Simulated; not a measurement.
**C₁₀H₂₀OS: single points with varied inputs**

How do the results and run time of C₁₀H₂₀OS respond when the settings are drawn wide?

Program: an electronic-structure code, Gaussian basis. Level of theory: the settings change from run to run. These are calculated values, not measurements.

3 further runs of the same task are left out: 3 that didn't finish. Runs told in other sessions of the task aren't counted.

## (1) The geometry

An earlier r2SCAN-D4/def2-SVP relaxation fixed the geometry.

SMILES `CCCCCCCCSC(C)=O`, 32 atoms, charge 0, spin multiplicity 1.

Atoms are counted from 1 here; the program's logs count them from 0.

Bond lengths: C1–C2 1.524 Å, C1–H13 1.103 Å, C1–H14 1.101 Å, C1–H15 1.103 Å, C2–C3 1.527 Å, C2–H16 1.106 Å, C2–H17 1.106 Å, C3–C4 1.526 Å, C3–H18 1.107 Å, C3–H19 1.107 Å, C4–C5 1.528 Å, C4–H20 1.106 Å, C4–H21 1.107 Å, C5–C6 1.529 Å, C5–H22 1.105 Å, C5–H23 1.107 Å, C6–C7 1.529 Å, C6–H24 1.105 Å and more. Angles: C2–C1–H13 111.2°, C2–C1–H14 111.8°, C2–C1–H15 111.2°, H13–C1–H14 107.6°, H13–C1–H15 107.3°, H14–C1–H15 107.6°, C1–C2–C3 113.3°, C1–C2–H16 109.7°, C1–C2–H17 109.7°, C3–C2–H16 109.1°, C3–C2–H17 109.1°, H16–C2–H17 105.7°, C2–C3–C4 113.7°, C2–C3–H18 109.3°, C2–C3–H19 109.3°, C4–C3–H18 109.3°, C4–C3–H19 109.3°, H18–C3–H19 105.6° and more.

## (2) B97M-V/def2-mTZVP

in.yaml

```yaml
crystal:
  periodic: [false, false, false]
  atoms:
    - {symbol: C, position_ang: [-5.742141, 0.483611, 0.313066]}
    - {symbol: C, position_ang: [-4.338113, 0.700690, -0.239703]}
    - {symbol: C, position_ang: [-3.287611, -0.199827, 0.406127]}
    - {symbol: C, position_ang: [-1.879262, 0.006381, -0.145264]}
    - {symbol: C, position_ang: [-0.832674, -0.891575, 0.513051]}
    - {symbol: C, position_ang: [0.571039, -0.785664, -0.084529]}
    - {symbol: C, position_ang: [1.225765, 0.584890, 0.089780]}
    - {symbol: C, position_ang: [2.630962, 0.682968, -0.489707]}
    - {symbol: S, position_ang: [3.797606, -0.399034, 0.412996]}
    - {symbol: C, position_ang: [5.298057, 0.028999, -0.472182]}
    - {symbol: C, position_ang: [6.516992, -0.692924, 0.048440]}
    - {symbol: O, position_ang: [5.309143, 0.820080, -1.386058]}
    - {symbol: H, position_ang: [-6.075169, -0.555837, 0.156496]}
    - {symbol: H, position_ang: [-6.478082, 1.145541, -0.169663]}
    - {symbol: H, position_ang: [-5.777754, 0.679787, 1.397569]}
    - {symbol: H, position_ang: [-4.337388, 0.530463, -1.332414]}
    - {symbol: H, position_ang: [-4.042684, 1.757459, -0.101837]}
    - {symbol: H, position_ang: [-3.581474, -1.258732, 0.272874]}
    - {symbol: H, position_ang: [-3.280857, -0.027763, 1.499677]}
    - {symbol: H, position_ang: [-1.601065, 1.069256, -0.021379]}
    - {symbol: H, position_ang: [-1.882972, -0.178826, -1.236966]}
    - {symbol: H, position_ang: [-1.170898, -1.941275, 0.440919]}
    - {symbol: H, position_ang: [-0.786970, -0.665747, 1.595658]}
    - {symbol: H, position_ang: [1.218125, -1.553741, 0.375141]}
    - {symbol: H, position_ang: [0.532225, -1.030438, -1.163268]}
    - {symbol: H, position_ang: [0.617925, 1.359043, -0.410778]}
    - {symbol: H, position_ang: [1.244312, 0.856569, 1.161692]}
    - {symbol: H, position_ang: [3.028940, 1.707332, -0.430388]}
    - {symbol: H, position_ang: [2.654395, 0.385382, -1.550625]}
    - {symbol: H, position_ang: [7.383907, -0.425466, -0.569964]}
    - {symbol: H, position_ang: [6.359553, -1.782210, 0.025529]}
    - {symbol: H, position_ang: [6.706169, -0.409393, 1.095709]}
basis:
  gaussian: {orbitals: def2-mTZVP}
hamiltonian: {xc: {name: B97M-V}}
scf: {omitted_lower_state_checks: [starts]}
output: {forces: true}
```

On the command line:

```bash
$ dft run in.yaml --threads 4 --pin off --events-out ev --progress --plain --max-ram 6963MiB
```

What it wrote:

```text
Functional definition: B97M-V
  name "B97M-V"
  cite "Mardirossian & Head-Gordon, J. Chem. Phys. 142, 074111 (2015) doi:10.1063/1.4907719"
  cite "Becke, J. Chem. Phys. 107, 8554 (1997) doi:10.1063/1.475007"
  cite "Vydrov & Van Voorhis, J. Chem. Phys. 133, 244103 (2010) doi:10.1063/1.3521275"
  # Of w^i u^j: cxij and so on, Table III.
  parameter cx00 = 1.000
  parameter cx01 = 1.308
  parameter cx02 = 1.901
  parameter cx10 = 0.416
  parameter cx11 = 3.070
  parameter css00 = 1.000
  parameter css02 = -1.855
  parameter css10 = -5.668
  parameter css32 = -20.497
  parameter css42 = -20.364
  parameter cos00 = 1.000
  parameter cos01 = 1.573
  parameter cos03 = -6.298
  parameter cos10 = 2.535
  parameter cos32 = -6.427
  parameter b = 6.0
  parameter c = 0.01
  gx(w, u) = cx00 + cx01*u + cx02*u^2 + (cx10 + cx11*u)*w
  gss(w, u) = css00 + css02*u^2 + css10*w + (css32*w^3 + css42*w^4)*u^2
  gos(w, u) = cos00 + cos01*u + cos03*u^3 + cos10*w + cos32*w^3*u^2
  exchange = spin_sum(e_x_unif_s*gx(b97_w, b97_u_x))
  correlation = spin_sum(e_c_pw_mod_same_spin*gss(b97_w, b97_u_same))
      + integral(e_c_pw_mod_opposite_spin*gos(b97_w_opposite, b97_u_opposite)) + vv10(b, c)
these checks for a lower state are left out or cut short: starts
3098 factors; their error is unknown
mean field evaluation 1: about -23550.5809 eV, gradient 1.1e2 eV
mean field evaluation 2: about -23488.6063 eV, gradient 1.9e2 eV
mean field evaluation 4: about -23580.1119 eV, gradient 1.2e1 eV
mean field evaluation 8: about -23580.4016 eV, gradient 1.6e-1 eV
mean field evaluation 16: about -23580.2258 eV, gradient 4.0e-3 eV
mean field -23580.22580248 eV, -866.5573149901 hartree, gradient 7.4e-5 eV, S^2 0.000000; 0 other end points of the search recorded, 0 dependent functions left out
the calculation of the forces begins
reference -23580.22590853 eV, -866.5573188874 hartree; 52, 52 occupied and 244, 244 virtual orbitals, 3098 factors
Total energy: -23580.22590853 eV, -866.5573188874 hartree
Atom 0 at    -5.742141     0.483611     0.313066 Å, force    -0.061546    -0.031599     0.045586 eV/Å
Atom 1 at    -4.338113     0.700690    -0.239703 Å, force     0.080858     0.082265    -0.102339 eV/Å
Atom 2 at    -3.287611    -0.199827     0.406127 Å, force    -0.029234    -0.093681     0.094471 eV/Å
Atom 3 at    -1.879262     0.006381    -0.145264 Å, force     0.024742     0.105035    -0.085745 eV/Å
Atom 4 at    -0.832674    -0.891575     0.513051 Å, force    -0.050506    -0.059217     0.093508 eV/Å
Atom 5 at     0.571039    -0.785664    -0.084529 Å, force     0.085284    -0.072805    -0.049936 eV/Å
Atom 6 at     1.225765     0.584890     0.089780 Å, force    -0.082103     0.117599     0.037138 eV/Å
Atom 7 at     2.630962     0.682968    -0.489707 Å, force    -0.013781     0.199527    -0.249854 eV/Å
Atom 8 at     3.797606    -0.399034     0.412996 Å, force     0.015654     0.048202    -0.065979 eV/Å
Atom 9 at     5.298057     0.028999    -0.472182 Å, force     0.145255     0.002223    -0.021859 eV/Å
Atom 10 at     6.516992    -0.692924     0.048440 Å, force     0.058011    -0.000316    -0.015480 eV/Å
Atom 11 at     5.309143     0.820080    -1.386058 Å, force     0.034258    -0.197148     0.217377 eV/Å
Atom 12 at    -6.075169    -0.555837     0.156496 Å, force     0.120577     0.384137     0.058901 eV/Å
Atom 13 at    -6.478082     1.145541    -0.169663 Å, force     0.279449    -0.254616     0.186714 eV/Å
Atom 14 at    -5.777754     0.679787     1.397569 Å, force     0.010947    -0.072814    -0.399949 eV/Å
Atom 15 at    -4.337388     0.530463    -1.332414 Å, force    -0.002047     0.056769     0.385633 eV/Å
Atom 16 at    -4.042684     1.757459    -0.101837 Å, force    -0.104670    -0.372853    -0.045052 eV/Å
Atom 17 at    -3.581474    -1.258732     0.272874 Å, force     0.097700     0.360687     0.044084 eV/Å
Atom 18 at    -3.280857    -0.027763     1.499677 Å, force    -0.004312    -0.056827    -0.371700 eV/Å
Atom 19 at    -1.601065     1.069256    -0.021379 Å, force    -0.096919    -0.369662    -0.044999 eV/Å
Atom 20 at    -1.882972    -0.178826    -1.236966 Å, force     0.003868     0.062745     0.365237 eV/Å
Atom 21 at    -1.170898    -1.941275     0.440919 Å, force     0.114950     0.366135     0.026509 eV/Å
Atom 22 at    -0.786970    -0.665747     1.595658 Å, force    -0.014017    -0.071266    -0.366977 eV/Å
Atom 23 at     1.218125    -1.553741     0.375141 Å, force    -0.253345     0.270844    -0.170645 eV/Å
Atom 24 at     0.532225    -1.030438    -1.163268 Å, force     0.010220     0.084147     0.363502 eV/Å
Atom 25 at     0.617925     1.359043    -0.410778 Å, force     0.212596    -0.285494     0.186518 eV/Å
Atom 26 at     1.244312     0.856569     1.161692 Å, force    -0.016748    -0.100710    -0.378852 eV/Å
Atom 27 at     3.028940     1.707332    -0.430388 Å, force    -0.203361    -0.415091    -0.032116 eV/Å
Atom 28 at     2.654395     0.385382    -1.550625 Å, force    -0.048960     0.135941     0.424866 eV/Å
Atom 29 at     7.383907    -0.425466    -0.569964 Å, force    -0.338238    -0.128424     0.269903 eV/Å
Atom 30 at     6.359553    -1.782210     0.025529 Å, force     0.081443     0.422163     0.011987 eV/Å
Atom 31 at     6.706169    -0.409393     1.095709 Å, force    -0.056024    -0.115895    -0.410454 eV/Å
Dipole moment:    -0.126411    -0.156709     0.201079 e Å
Checks for a lower state left out: starts
```

Run time: 33 s. Hardware: 4 threads of Arm Neoverse V2, shared host.

Largest force 0.463 eV/Å, dipole 1.37 D.

## (3) B3LYP/6-31G

This run has atoms shaken by 0.15 Å.

in.yaml

```yaml
crystal:
  periodic: [false, false, false]
  atoms:
    - {symbol: C, position_ang: [-5.823092, 0.642343, 0.295274]}
    - {symbol: C, position_ang: [-4.622284, 0.466987, -0.175965]}
    - {symbol: C, position_ang: [-3.468183, -0.173539, 0.413545]}
    - {symbol: C, position_ang: [-2.103158, -0.023067, -0.236809]}
    - {symbol: C, position_ang: [-0.619171, -0.956316, 0.390635]}
    - {symbol: C, position_ang: [0.630528, -0.558453, -0.015115]}
    - {symbol: C, position_ang: [1.198645, 0.444307, -0.041292]}
    - {symbol: C, position_ang: [2.556475, 0.844324, -0.702960]}
    - {symbol: S, position_ang: [3.570620, -0.540425, 0.390134]}
    - {symbol: C, position_ang: [5.242547, 0.000340, -0.504706]}
    - {symbol: C, position_ang: [6.521056, -0.650338, 0.065541]}
    - {symbol: O, position_ang: [5.199776, 1.029537, -1.314341]}
    - {symbol: H, position_ang: [-6.191063, -0.430543, 0.185003]}
    - {symbol: H, position_ang: [-6.307194, 1.337239, -0.267717]}
    - {symbol: H, position_ang: [-5.441294, 0.644331, 1.325525]}
    - {symbol: H, position_ang: [-4.050603, 0.643787, -1.480218]}
    - {symbol: H, position_ang: [-4.072108, 1.629346, -0.388643]}
    - {symbol: H, position_ang: [-3.404909, -1.278339, 0.495429]}
    - {symbol: H, position_ang: [-3.408791, -0.484689, 1.571079]}
    - {symbol: H, position_ang: [-1.588732, 1.252450, 0.034769]}
    - {symbol: H, position_ang: [-1.787405, -0.238965, -1.257522]}
    - {symbol: H, position_ang: [-1.213239, -1.865612, 0.551876]}
    - {symbol: H, position_ang: [-0.928569, -0.742010, 1.755575]}
    - {symbol: H, position_ang: [1.341367, -1.300611, 0.539977]}
    - {symbol: H, position_ang: [0.396385, -1.248498, -1.261104]}
    - {symbol: H, position_ang: [0.628635, 1.317501, -0.653358]}
    - {symbol: H, position_ang: [1.276025, 0.848778, 1.191170]}
    - {symbol: H, position_ang: [3.241715, 1.791384, -0.380364]}
    - {symbol: H, position_ang: [2.776028, 0.415960, -1.555472]}
    - {symbol: H, position_ang: [7.274569, -0.321381, -0.403371]}
    - {symbol: H, position_ang: [6.289779, -1.967710, 0.106274]}
    - {symbol: H, position_ang: [6.733186, -0.271421, 1.025397]}
basis:
  gaussian: {orbitals: 6-31G}
hamiltonian: {xc: {name: B3LYP}}
output: {forces: true}
```

Same command.

What it wrote:

```text
Functional definition: B3LYP
  name "B3LYP"
  cite "Stephens, Devlin, Chabalowski & Frisch, J. Phys. Chem. 98, 11623 (1994) doi:10.1021/j100096a001"
  cite "Becke, Phys. Rev. A 38, 3098 (1988) doi:10.1103/PhysRevA.38.3098"
  cite "Lee, Yang & Parr, Phys. Rev. B 37, 785 (1988) doi:10.1103/PhysRevB.37.785"
  cite "Vosko, Wilk & Nusair, Can. J. Phys. 58, 1200 (1980) doi:10.1139/p80-159"
  parameter a0 = 0.2
  parameter ax = 0.72
  parameter ac = 0.81
  exchange = (1 - a0 - ax)*slater_x + ax*b88_x + a0*exact_x
  correlation = (1 - ac)*vwn_rpa_c + ac*lyp_c
2125 factors; integrals over basis functions are off by at most 2.2e-4 eV
mean field evaluation 1: about -23534.0294 eV, gradient 9.3e1 eV
mean field evaluation 2: about -23477.3677 eV, gradient 1.8e2 eV
mean field evaluation 4: about -23555.1568 eV, gradient 9.6e0 eV
mean field evaluation 8: about -23555.3652 eV, gradient 7.2e-1 eV
mean field evaluation 16: about -23555.9232 eV, gradient 2.9e-3 eV
mean field -23555.92319867 eV, -865.6642107730 hartree, gradient 3.2e-5 eV, S^2 0.000000; 0 other end points of the search recorded, 0 dependent functions left out
the calculation of the forces begins
reference -23555.92358899 eV, -865.6642251168 hartree; 52, 52 occupied and 100, 100 virtual orbitals, 2125 factors
Total energy: -23555.92358899 eV, -865.6642251168 hartree
Atom 0 at    -5.823092     0.642343     0.295274 Å, force    -5.205067    -5.223926     3.637435 eV/Å
Atom 1 at    -4.622284     0.466987    -0.175965 Å, force    14.914227     5.874398    -9.667340 eV/Å
Atom 2 at    -3.468183    -0.173539     0.413545 Å, force     2.937664    -5.485677     2.916753 eV/Å
Atom 3 at    -2.103158    -0.023067    -0.236809 Å, force     5.920174     4.478778     2.300154 eV/Å
Atom 4 at    -0.619171    -0.956316     0.390635 Å, force   -11.147112     2.120809     7.487791 eV/Å
Atom 5 at     0.630528    -0.558453    -0.015115 Å, force    -7.644249   -27.657119    -3.300980 eV/Å
Atom 6 at     1.198645     0.444307    -0.041292 Å, force    10.428773    29.812908    -0.400314 eV/Å
Atom 7 at     2.556475     0.844324    -0.702960 Å, force     1.264389     0.234072     8.003891 eV/Å
Atom 8 at     3.570620    -0.540425     0.390134 Å, force     2.975161     0.450473    -1.239290 eV/Å
Atom 9 at     5.242547     0.000340    -0.504706 Å, force    -0.482706     3.036522    -0.493074 eV/Å
Atom 10 at     6.521056    -0.650338     0.065541 Å, force    -7.691898    -5.501396     1.996710 eV/Å
Atom 11 at     5.199776     1.029537    -1.314341 Å, force     0.560467    -3.952766     2.535102 eV/Å
Atom 12 at    -6.191063    -0.430543     0.185003 Å, force    -1.641252     1.133847     0.429537 eV/Å
Atom 13 at    -6.307194     1.337239    -0.267717 Å, force    -2.405564     2.219496    -0.333289 eV/Å
Atom 14 at    -5.441294     0.644331     1.325525 Å, force    -2.260956     1.386293     1.110782 eV/Å
Atom 15 at    -4.050603     0.643787    -1.480218 Å, force    -2.952722    -2.020762     1.980981 eV/Å
Atom 16 at    -4.072108     1.629346    -0.388643 Å, force    -1.290910    -1.579581     1.898523 eV/Å
Atom 17 at    -3.404909    -1.278339     0.495429 Å, force    -1.535314    -1.360698    -2.203345 eV/Å
Atom 18 at    -3.408791    -0.484689     1.571079 Å, force    -0.036160     3.312751    -0.705055 eV/Å
Atom 19 at    -1.588732     1.252450     0.034769 Å, force    -1.790775    -3.455906    -1.188262 eV/Å
Atom 20 at    -1.787405    -0.238965    -1.257522 Å, force    -1.609381     0.247064    -0.613681 eV/Å
Atom 21 at    -1.213239    -1.865612     0.551876 Å, force     1.987772    -1.106274    -1.519345 eV/Å
Atom 22 at    -0.928569    -0.742010     1.755575 Å, force     1.545737     0.299908    -2.956808 eV/Å
Atom 23 at     1.341367    -1.300611     0.539977 Å, force    -0.871929    -0.083787    -1.046030 eV/Å
Atom 24 at     0.396385    -1.248498    -1.261104 Å, force     1.574189     1.789967     2.112891 eV/Å
Atom 25 at     0.628635     1.317501    -0.653358 Å, force     0.006445    -1.141938     1.712044 eV/Å
Atom 26 at     1.276025     0.848778     1.191170 Å, force    -0.214582    -0.389863    -3.096238 eV/Å
Atom 27 at     3.241715     1.791384    -0.380364 Å, force    -2.733611    -1.985147    -1.146240 eV/Å
Atom 28 at     2.776028     0.415960    -1.555472 Å, force     0.565777    -1.355853    -5.260752 eV/Å
Atom 29 at     7.274569    -0.321381    -0.403371 Å, force     6.171802     1.602996    -4.825313 eV/Å
Atom 30 at     6.289779    -1.967710     0.106274 Å, force     1.219395     4.256479    -0.138380 eV/Å
Atom 31 at     6.733186    -0.271421     1.025397 Å, force    -0.557783     0.043933     2.011143 eV/Å
Dipole moment:     0.096241    -0.231782     0.176172 e Å
```

Wall time 5 s (4 threads of Arm Neoverse V2, shared host).

Largest force 31.587 eV/Å, dipole 1.47 D.

[end of part 1 of 2]
